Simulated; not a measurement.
# BeHBr (singlet): PBE, r2SCAN, PBE0, B3LYP, wB97M-V, B2PLYP over vertical spin and charge gaps and displaced geometries, cc-pVDZ, part 2 of 3

Gaussian basis; cc-pVDZ, all electrons in the functionals, frozen cores in the correlation of double hybrids and RPA.

**13. PBE0, charge 0, triplet**

The input, in.yaml:

```yaml
crystal:
  periodic: [false, false, false]
  atoms:
    - {symbol: Br, position_ang: [0.000000, 0.000000, 1.748400]}
    - {symbol: Be, position_ang: [0.000000, 0.000000, -0.208800]}
    - {symbol: H, position_ang: [0.000000, 0.000000, -1.539600]}
basis:
  gaussian: {orbitals: cc-pVDZ}
magnetization: {spin_polarized: true, initial_magnetization: 2}
hamiltonian: {xc: {name: PBE0}}
output: {orbitals: {seedname: orbitals}}
```

Command:

```console
$ dft run in.yaml --threads 1 --pin off --events-out ev --progress --plain --max-ram 2393MiB
```

What it wrote, shortened:

```text
Functional definition: PBE0
  name "PBE0"
  cite "Adamo & Barone, J. Chem. Phys. 110, 6158 (1999) doi:10.1063/1.478522"
  cite "Perdew, Burke & Ernzerhof, Phys. Rev. Lett. 77, 3865 (1996) doi:10.1103/PhysRevLett.77.3865"
  parent pbe
[...]
489 factors; integrals over basis functions are off by at most 7.8e-4 eV
[...]
mean field -70449.22888220 eV, -2588.9614092183 hartree, gradient 1.2e-5 eV, S^2 2.003825; 15 other end points of the search recorded, 0 dependent functions left out
reference -70449.22890831 eV, -2588.9614101781 hartree; 21, 19 occupied and 25, 27 virtual orbitals, 489 factors
Total energy: -70449.22890831 eV, -2588.9614101781 hartree
```

Run time: 15 s. Hardware: 1 thread of Arm Neoverse V2, shared host.

From the report: ⟨S²⟩ of the determinant 2.004 (pure triplet: 2.00).

From charge 0, singlet: +618.6 kJ/mol.

The fields below are evaluated on a grid from the run's orbitals.

Frontier orbitals at PBE0/cc-pVDZ (alpha spin), with the share of their density that lies nearest to each atom:

| orbital | energy (eV) | lies on |
| --- | --- | --- |
| HOMO | -3.15 | Be2 65 %; H3 23 %; Br1 12 % |
| LUMO | -0.83 | Be2 62 %; H3 26 %; Br1 12 % |

ELF in a plane through or near 3 of the atoms.

Values, 10 rows by 14 columns:
```
0.00 0.00 0.00 0.00 0.06 0.43 0.66 0.32 0.02 0.00 0.00 0.00 0.00 0.00
0.00 0.00 0.00 0.02 0.18 0.73 0.87 0.40 0.04 0.04 0.12 0.08 0.01 0.00
0.00 0.00 0.00 0.04 0.20 0.68 0.86 0.47 0.14 0.27 0.50 0.34 0.09 0.00
0.00 0.00 0.03 0.38 0.78 0.72 0.76 0.56 0.55 0.68 0.78 0.72 0.29 0.01
0.00 0.00 0.22 0.95 1.00 0.93 0.13 0.18 0.81 0.24 0.24 0.78 0.46 0.03
0.00 0.00 0.32 0.97 1.00 0.95 0.49 0.29 0.78 0.54 0.55 0.77 0.51 0.04
0.00 0.00 0.11 0.81 0.97 0.91 0.45 0.41 0.69 0.40 0.54 0.84 0.46 0.03
0.00 0.00 0.01 0.16 0.47 0.75 0.91 0.63 0.29 0.51 0.77 0.65 0.25 0.01
0.00 0.00 0.00 0.05 0.28 0.79 0.93 0.55 0.10 0.17 0.42 0.31 0.08 0.00
0.00 0.00 0.00 0.01 0.15 0.68 0.84 0.41 0.03 0.01 0.02 0.01 0.00 0.00
```
The map spans 8.7 Å across and 5.2 Å up, centred on the molecule. Atoms in the plane (x, y in Å): Br1 (1.7, 0.0), Be2 (-0.2, 0.0), H3 (-1.5, 0.0).

log10 of the density (e/Å³) in the same plane.

Values, 10 rows by 14 columns:
```
-4.0 -4.0 -3.7 -3.2 -2.8 -2.4 -2.2 -2.3 -2.5 -2.7 -3.0 -3.3 -3.9 -4.0
-4.0 -4.0 -3.3 -2.8 -2.3 -1.8 -1.7 -1.7 -1.9 -1.9 -2.0 -2.3 -2.9 -4.0
-4.0 -4.0 -3.1 -2.5 -1.9 -1.4 -1.3 -1.3 -1.4 -1.2 -1.2 -1.6 -2.3 -3.4
-4.0 -3.7 -2.7 -1.9 -1.2 -0.9 -0.8 -0.8 -0.6 -0.3 -0.3 -0.8 -1.7 -2.8
-4.0 -3.6 -2.4 -1.4 -0.5 -0.3 -0.1 -0.3 -0.1  0.8  0.6 -0.3 -1.3 -2.5
-4.0 -3.5 -2.3 -1.3 -0.2 -0.1  0.6  0.1  0.0  1.4  1.2 -0.2 -1.2 -2.5
-4.0 -3.6 -2.5 -1.6 -0.8 -0.6 -0.6 -0.6 -0.3  0.1  0.1 -0.5 -1.4 -2.6
-4.0 -3.8 -2.9 -2.2 -1.6 -1.2 -1.0 -1.0 -1.0 -0.7 -0.7 -1.2 -1.9 -3.0
-4.0 -4.0 -3.1 -2.5 -2.0 -1.6 -1.4 -1.4 -1.5 -1.5 -1.4 -1.8 -2.4 -3.5
-4.0 -4.0 -3.5 -3.0 -2.5 -2.1 -2.0 -2.0 -2.2 -2.3 -2.4 -2.7 -3.3 -4.0
```
The map spans 8.7 Å across and 5.2 Å up, centred on the molecule. Atoms in the plane (x, y in Å): Br1 (1.7, 0.0), Be2 (-0.2, 0.0), H3 (-1.5, 0.0).

On the surface of density 0.002 e/bohr³ the electrostatic potential runs from -0.80 to 1.97 V.

The spin density lies nearest to Be2 37 %; H3 33 %; Br1 30 %.

**14. PBE0, charge 1, doublet**

Changes to in.yaml since step 13:

```diff
@@ -8,3 +8,4 @@
   gaussian: {orbitals: cc-pVDZ}
-magnetization: {spin_polarized: true, initial_magnetization: 2}
+total_charge: 1
+magnetization: {spin_polarized: true, initial_magnetization: 1}
 hamiltonian: {xc: {name: PBE0}}
```

Same command.

What it wrote, shortened:

```text
Functional definition: PBE0
  name "PBE0"
  cite "Adamo & Barone, J. Chem. Phys. 110, 6158 (1999) doi:10.1063/1.478522"
  cite "Perdew, Burke & Ernzerhof, Phys. Rev. Lett. 77, 3865 (1996) doi:10.1103/PhysRevLett.77.3865"
  parent pbe
[...]
489 factors; integrals over basis functions are off by at most 7.8e-4 eV
[...]
mean field -70444.02733196 eV, -2588.7702557728 hartree, gradient 3.5e-5 eV, S^2 0.757082; 7 other end points of the search recorded, 0 dependent functions left out
reference -70444.02735669 eV, -2588.7702566815 hartree; 20, 19 occupied and 26, 27 virtual orbitals, 489 factors
Total energy: -70444.02735669 eV, -2588.7702566815 hartree
```

It took 6 s on 1 thread of Arm Neoverse V2, shared host.

From the report: ⟨S²⟩ of the determinant 0.757 (pure doublet: 0.75).

From charge 0, singlet: +1120.4 kJ/mol.

**15. PBE0, displaced geometry v1**

The input, in.yaml:

```yaml
crystal:
  periodic: [false, false, false]
  atoms:
    - {symbol: Br, position_ang: [-0.015433, -0.009008, 1.770040]}
    - {symbol: Be, position_ang: [-0.016266, -0.025151, -0.198313]}
    - {symbol: H, position_ang: [0.031698, 0.034159, -1.571727]}
basis:
  gaussian: {orbitals: cc-pVDZ}
hamiltonian: {xc: {name: PBE0}}
output: {forces: true, orbitals: {seedname: orbitals}}
```

Launched as before.

What it wrote, shortened:

```text
Functional definition: PBE0
  name "PBE0"
  cite "Adamo & Barone, J. Chem. Phys. 110, 6158 (1999) doi:10.1063/1.478522"
  cite "Perdew, Burke & Ernzerhof, Phys. Rev. Lett. 77, 3865 (1996) doi:10.1103/PhysRevLett.77.3865"
  parent pbe
[...]
487 factors; integrals over basis functions are off by at most 1.4e-3 eV
[...]
reference -70455.62483449 eV, -2589.1964561297 hartree; 20, 20 occupied and 26, 26 virtual orbitals, 487 factors
Total energy: -70455.62483449 eV, -2589.1964561297 hartree
Atom 0 at    -0.015433    -0.009008     1.770040 Å, force    -0.023294    -0.035290    -0.187951 eV/Å
Atom 1 at    -0.016266    -0.025151    -0.198313 Å, force     0.076191     0.107927    -0.374048 eV/Å
Atom 2 at     0.031698     0.034159    -1.571727 Å, force    -0.052897    -0.072637     0.561999 eV/Å
Dipole moment:    -0.015628    -0.023068    -0.046033 e Å
```

Run time: 1.1 s. Hardware: 1 thread of Arm Neoverse V2, shared host.

From charge 0, singlet: +1.5 kJ/mol.

**16. PBE0, displaced geometry v2**

The input, in.yaml:

```yaml
crystal:
  periodic: [false, false, false]
  atoms:
    - {symbol: Br, position_ang: [0.084376, 0.005225, 1.743398]}
    - {symbol: Be, position_ang: [-0.080498, 0.013599, -0.202209]}
    - {symbol: H, position_ang: [-0.003878, -0.018825, -1.541189]}
basis:
  gaussian: {orbitals: cc-pVDZ}
hamiltonian: {xc: {name: PBE0}}
output: {forces: true, orbitals: {seedname: orbitals}}
```

The command is unchanged.

What it wrote, shortened:

```text
Functional definition: PBE0
  name "PBE0"
  cite "Adamo & Barone, J. Chem. Phys. 110, 6158 (1999) doi:10.1063/1.478522"
  cite "Perdew, Burke & Ernzerhof, Phys. Rev. Lett. 77, 3865 (1996) doi:10.1103/PhysRevLett.77.3865"
  parent pbe
[...]
487 factors; integrals over basis functions are off by at most 1.4e-3 eV
[...]
reference -70455.62599818 eV, -2589.1964988946 hartree; 20, 20 occupied and 26, 26 virtual orbitals, 487 factors
Total energy: -70455.62599818 eV, -2589.1964988946 hartree
Atom 0 at     0.084376     0.005225     1.743398 Å, force    -0.088817     0.018851     0.079247 eV/Å
Atom 1 at    -0.080498     0.013599    -0.202209 Å, force     0.232153    -0.048652    -0.158327 eV/Å
Atom 2 at    -0.003878    -0.018825    -1.541189 Å, force    -0.143337     0.029801     0.079080 eV/Å
Dipole moment:    -0.065350     0.012608    -0.040890 e Å
```

Wall time 1.1 s (1 thread of Arm Neoverse V2, shared host).

From charge 0, singlet: +1.3 kJ/mol.

**17. B3LYP, charge 0, singlet**

The input, in.yaml:

```yaml
crystal:
  periodic: [false, false, false]
  atoms:
    - {symbol: Br, position_ang: [0.000000, 0.000000, 1.748400]}
    - {symbol: Be, position_ang: [0.000000, 0.000000, -0.208800]}
    - {symbol: H, position_ang: [0.000000, 0.000000, -1.539600]}
basis:
  gaussian: {orbitals: cc-pVDZ}
hamiltonian: {xc: {name: B3LYP}}
```

Launched as before.

What it wrote, shortened:

```text
Functional definition: B3LYP
  name "B3LYP"
  cite "Stephens, Devlin, Chabalowski & Frisch, J. Phys. Chem. 98, 11623 (1994) doi:10.1021/j100096a001"
  cite "Becke, Phys. Rev. A 38, 3098 (1988) doi:10.1103/PhysRevA.38.3098"
  cite "Lee, Yang & Parr, Phys. Rev. B 37, 785 (1988) doi:10.1103/PhysRevB.37.785"
  cite "Vosko, Wilk & Nusair, Can. J. Phys. 58, 1200 (1980) doi:10.1139/p80-159"
[...]
489 factors; integrals over basis functions are off by at most 7.8e-4 eV
[...]
mean field -70465.59355925 eV, -2589.5628000076 hartree, gradient 6.6e-6 eV, S^2 0.000000; 0 other end points of the search recorded, 0 dependent functions left out
reference -70465.59375809 eV, -2589.5628073150 hartree; 20, 20 occupied and 26, 26 virtual orbitals, 489 factors
Total energy: -70465.59375809 eV, -2589.5628073150 hartree
```

Wall time 0.98 s (1 thread of Arm Neoverse V2, shared host).

**18. B3LYP, charge 0, triplet**

Changes to in.yaml since step 17:

```diff
@@ -8,2 +8,3 @@
   gaussian: {orbitals: cc-pVDZ}
+magnetization: {spin_polarized: true, initial_magnetization: 2}
 hamiltonian: {xc: {name: B3LYP}}
```

The command is unchanged.

What it wrote, shortened:

```text
Functional definition: B3LYP
  name "B3LYP"
  cite "Stephens, Devlin, Chabalowski & Frisch, J. Phys. Chem. 98, 11623 (1994) doi:10.1021/j100096a001"
  cite "Becke, Phys. Rev. A 38, 3098 (1988) doi:10.1103/PhysRevA.38.3098"
  cite "Lee, Yang & Parr, Phys. Rev. B 37, 785 (1988) doi:10.1103/PhysRevB.37.785"
  cite "Vosko, Wilk & Nusair, Can. J. Phys. 58, 1200 (1980) doi:10.1139/p80-159"
[...]
489 factors; integrals over basis functions are off by at most 7.8e-4 eV
[...]
mean field -70459.16759134 eV, -2589.3266500427 hartree, gradient 6.3e-6 eV, S^2 2.003659; 15 other end points of the search recorded, 0 dependent functions left out
reference -70459.16779201 eV, -2589.3266574172 hartree; 21, 19 occupied and 25, 27 virtual orbitals, 489 factors
Total energy: -70459.16779201 eV, -2589.3266574172 hartree
```

It took 14 s on 1 thread of Arm Neoverse V2, shared host.

From the report: ⟨S²⟩ of the determinant 2.004 (pure triplet: 2.00).

From charge 0, singlet: +620.0 kJ/mol.

**19. B3LYP, charge 1, doublet**

Changes to in.yaml since step 18:

```diff
@@ -8,3 +8,4 @@
   gaussian: {orbitals: cc-pVDZ}
-magnetization: {spin_polarized: true, initial_magnetization: 2}
+total_charge: 1
+magnetization: {spin_polarized: true, initial_magnetization: 1}
 hamiltonian: {xc: {name: B3LYP}}
```

Launched as before.

What it wrote, shortened:

```text
Functional definition: B3LYP
  name "B3LYP"
  cite "Stephens, Devlin, Chabalowski & Frisch, J. Phys. Chem. 98, 11623 (1994) doi:10.1021/j100096a001"
  cite "Becke, Phys. Rev. A 38, 3098 (1988) doi:10.1103/PhysRevA.38.3098"
  cite "Lee, Yang & Parr, Phys. Rev. B 37, 785 (1988) doi:10.1103/PhysRevB.37.785"
  cite "Vosko, Wilk & Nusair, Can. J. Phys. 58, 1200 (1980) doi:10.1139/p80-159"
[...]
489 factors; integrals over basis functions are off by at most 7.8e-4 eV
[...]
mean field -70454.02601399 eV, -2589.1377005601 hartree, gradient 8.1e-5 eV, S^2 0.755691; 7 other end points of the search recorded, 0 dependent functions left out
reference -70454.02621701 eV, -2589.1377080208 hartree; 20, 19 occupied and 26, 27 virtual orbitals, 489 factors
Total energy: -70454.02621701 eV, -2589.1377080208 hartree
```

Run time: 5.5 s. Hardware: 1 thread of Arm Neoverse V2, shared host.

From the report: ⟨S²⟩ of the determinant 0.756 (pure doublet: 0.75).

From charge 0, singlet: +1116.1 kJ/mol.

**20. B3LYP, displaced geometry v1**

The input, in.yaml:

```yaml
crystal:
  periodic: [false, false, false]
  atoms:
    - {symbol: Br, position_ang: [-0.015433, -0.009008, 1.770040]}
    - {symbol: Be, position_ang: [-0.016266, -0.025151, -0.198313]}
    - {symbol: H, position_ang: [0.031698, 0.034159, -1.571727]}
basis:
  gaussian: {orbitals: cc-pVDZ}
hamiltonian: {xc: {name: B3LYP}}
```

Same command.

What it wrote, shortened:

```text
Functional definition: B3LYP
  name "B3LYP"
  cite "Stephens, Devlin, Chabalowski & Frisch, J. Phys. Chem. 98, 11623 (1994) doi:10.1021/j100096a001"
  cite "Becke, Phys. Rev. A 38, 3098 (1988) doi:10.1103/PhysRevA.38.3098"
  cite "Lee, Yang & Parr, Phys. Rev. B 37, 785 (1988) doi:10.1103/PhysRevB.37.785"
  cite "Vosko, Wilk & Nusair, Can. J. Phys. 58, 1200 (1980) doi:10.1139/p80-159"
[...]
487 factors; integrals over basis functions are off by at most 1.4e-3 eV
[...]
mean field -70465.57420080 eV, -2589.5620885979 hartree, gradient 2.1e-5 eV, S^2 0.000000; 0 other end points of the search recorded, 0 dependent functions left out
reference -70465.57439980 eV, -2589.5620959108 hartree; 20, 20 occupied and 26, 26 virtual orbitals, 487 factors
Total energy: -70465.57439980 eV, -2589.5620959108 hartree
```

Run time: 0.9 s. Hardware: 1 thread of Arm Neoverse V2, shared host.

From charge 0, singlet: +1.9 kJ/mol.

**21. B3LYP, displaced geometry v2**

The input, in.yaml:

```yaml
crystal:
  periodic: [false, false, false]
  atoms:
    - {symbol: Br, position_ang: [0.084376, 0.005225, 1.743398]}
    - {symbol: Be, position_ang: [-0.080498, 0.013599, -0.202209]}
    - {symbol: H, position_ang: [-0.003878, -0.018825, -1.541189]}
basis:
  gaussian: {orbitals: cc-pVDZ}
hamiltonian: {xc: {name: B3LYP}}
```

Same command.

What it wrote, shortened:

```text
Functional definition: B3LYP
  name "B3LYP"
  cite "Stephens, Devlin, Chabalowski & Frisch, J. Phys. Chem. 98, 11623 (1994) doi:10.1021/j100096a001"
  cite "Becke, Phys. Rev. A 38, 3098 (1988) doi:10.1103/PhysRevA.38.3098"
  cite "Lee, Yang & Parr, Phys. Rev. B 37, 785 (1988) doi:10.1103/PhysRevB.37.785"
  cite "Vosko, Wilk & Nusair, Can. J. Phys. 58, 1200 (1980) doi:10.1139/p80-159"
[...]
487 factors; integrals over basis functions are off by at most 1.4e-3 eV
[...]
mean field -70465.57760091 eV, -2589.5622135495 hartree, gradient 2.4e-5 eV, S^2 0.000000; 0 other end points of the search recorded, 0 dependent functions left out
reference -70465.57780064 eV, -2589.5622208895 hartree; 20, 20 occupied and 26, 26 virtual orbitals, 487 factors
Total energy: -70465.57780064 eV, -2589.5622208895 hartree
```

Wall time 0.9 s (1 thread of Arm Neoverse V2, shared host).

From charge 0, singlet: +1.5 kJ/mol.

**22. wB97M-V, charge 0, singlet**

The input, in.yaml:

```yaml
crystal:
  periodic: [false, false, false]
  atoms:
    - {symbol: Br, position_ang: [0.000000, 0.000000, 1.748400]}
    - {symbol: Be, position_ang: [0.000000, 0.000000, -0.208800]}
    - {symbol: H, position_ang: [0.000000, 0.000000, -1.539600]}
basis:
  gaussian: {orbitals: cc-pVDZ}
hamiltonian: {xc: {name: wB97M-V}}
output: {orbitals: {seedname: orbitals}}
```

The command is unchanged.

What it wrote, shortened:

```text
Functional definition: wB97M-V
  name "wB97M-V"
  cite "Mardirossian & Head-Gordon, J. Chem. Phys. 144, 214110 (2016) doi:10.1063/1.4952647"
  cite "Becke, J. Chem. Phys. 107, 8554 (1997) doi:10.1063/1.475007"
  cite "Vydrov & Van Voorhis, J. Chem. Phys. 133, 244103 (2010) doi:10.1063/1.3521275"
  # Of w^i u^j: cxij and so on, Table III.
[...]
  gx(w, u) = 1 - cx + cx01*u + cx10*w
[...]
489 factors; integrals over basis functions are off by at most 7.8e-4 eV
128 factors; integrals over basis functions are off by at most 2.5e-5 eV
[...]
mean field -70460.34872122 eV, -2589.3700557653 hartree, gradient 2.1e-5 eV, S^2 0.000000; 0 other end points of the search recorded, 0 dependent functions left out
reference -70460.34876003 eV, -2589.3700571912 hartree; 20, 20 occupied and 26, 26 virtual orbitals, 489 factors
Total energy: -70460.34876003 eV, -2589.3700571912 hartree
```

Run time: 3.8 s. Hardware: 1 thread of Arm Neoverse V2, shared host.

**23. wB97M-V, charge 0, triplet**

Changes to in.yaml since step 22:

```diff
@@ -8,2 +8,3 @@
   gaussian: {orbitals: cc-pVDZ}
+magnetization: {spin_polarized: true, initial_magnetization: 2}
 hamiltonian: {xc: {name: wB97M-V}}
```

The command is unchanged.

What it wrote, shortened:

```text
Functional definition: wB97M-V
  name "wB97M-V"
  cite "Mardirossian & Head-Gordon, J. Chem. Phys. 144, 214110 (2016) doi:10.1063/1.4952647"
  cite "Becke, J. Chem. Phys. 107, 8554 (1997) doi:10.1063/1.475007"
  cite "Vydrov & Van Voorhis, J. Chem. Phys. 133, 244103 (2010) doi:10.1063/1.3521275"
  # Of w^i u^j: cxij and so on, Table III.
[...]
  gx(w, u) = 1 - cx + cx01*u + cx10*w
[...]
489 factors; integrals over basis functions are off by at most 7.8e-4 eV
128 factors; integrals over basis functions are off by at most 2.5e-5 eV
[...]
mean field -70453.34577900 eV, -2589.1127023851 hartree, gradient 2.0e-5 eV, S^2 2.003863; 7 other end points of the search recorded, 0 dependent functions left out
reference -70453.34581442 eV, -2589.1127036868 hartree; 21, 19 occupied and 25, 27 virtual orbitals, 489 factors
Total energy: -70453.34581442 eV, -2589.1127036868 hartree
```

It took 28 s on 1 thread of Arm Neoverse V2, shared host.

From the report: ⟨S²⟩ of the determinant 2.004 (pure triplet: 2.00).

From charge 0, singlet: +675.7 kJ/mol.

**24. wB97M-V, charge 1, doublet**

Changes to in.yaml since step 23:

```diff
@@ -8,3 +8,4 @@
   gaussian: {orbitals: cc-pVDZ}
-magnetization: {spin_polarized: true, initial_magnetization: 2}
+total_charge: 1
+magnetization: {spin_polarized: true, initial_magnetization: 1}
 hamiltonian: {xc: {name: wB97M-V}}
```

Launched as before.

What it wrote, shortened:

```text
Functional definition: wB97M-V
  name "wB97M-V"
  cite "Mardirossian & Head-Gordon, J. Chem. Phys. 144, 214110 (2016) doi:10.1063/1.4952647"
  cite "Becke, J. Chem. Phys. 107, 8554 (1997) doi:10.1063/1.475007"
  cite "Vydrov & Van Voorhis, J. Chem. Phys. 133, 244103 (2010) doi:10.1063/1.3521275"
  # Of w^i u^j: cxij and so on, Table III.
[...]
  gx(w, u) = 1 - cx + cx01*u + cx10*w
[...]
489 factors; integrals over basis functions are off by at most 7.8e-4 eV
128 factors; integrals over basis functions are off by at most 2.5e-5 eV
[...]
mean field -70448.69239266 eV, -2588.9416935915 hartree, gradient 3.4e-6 eV, S^2 0.751640; 4 other end points of the search recorded, 0 dependent functions left out
reference -70448.69243023 eV, -2588.9416949723 hartree; 20, 19 occupied and 26, 27 virtual orbitals, 489 factors
Total energy: -70448.69243023 eV, -2588.9416949723 hartree
```

Wall time 23 s (1 thread of Arm Neoverse V2, shared host).

From the report: ⟨S²⟩ of the determinant 0.752 (pure doublet: 0.75).

From charge 0, singlet: +1124.7 kJ/mol.

(Part 2 of 3 ends here.)
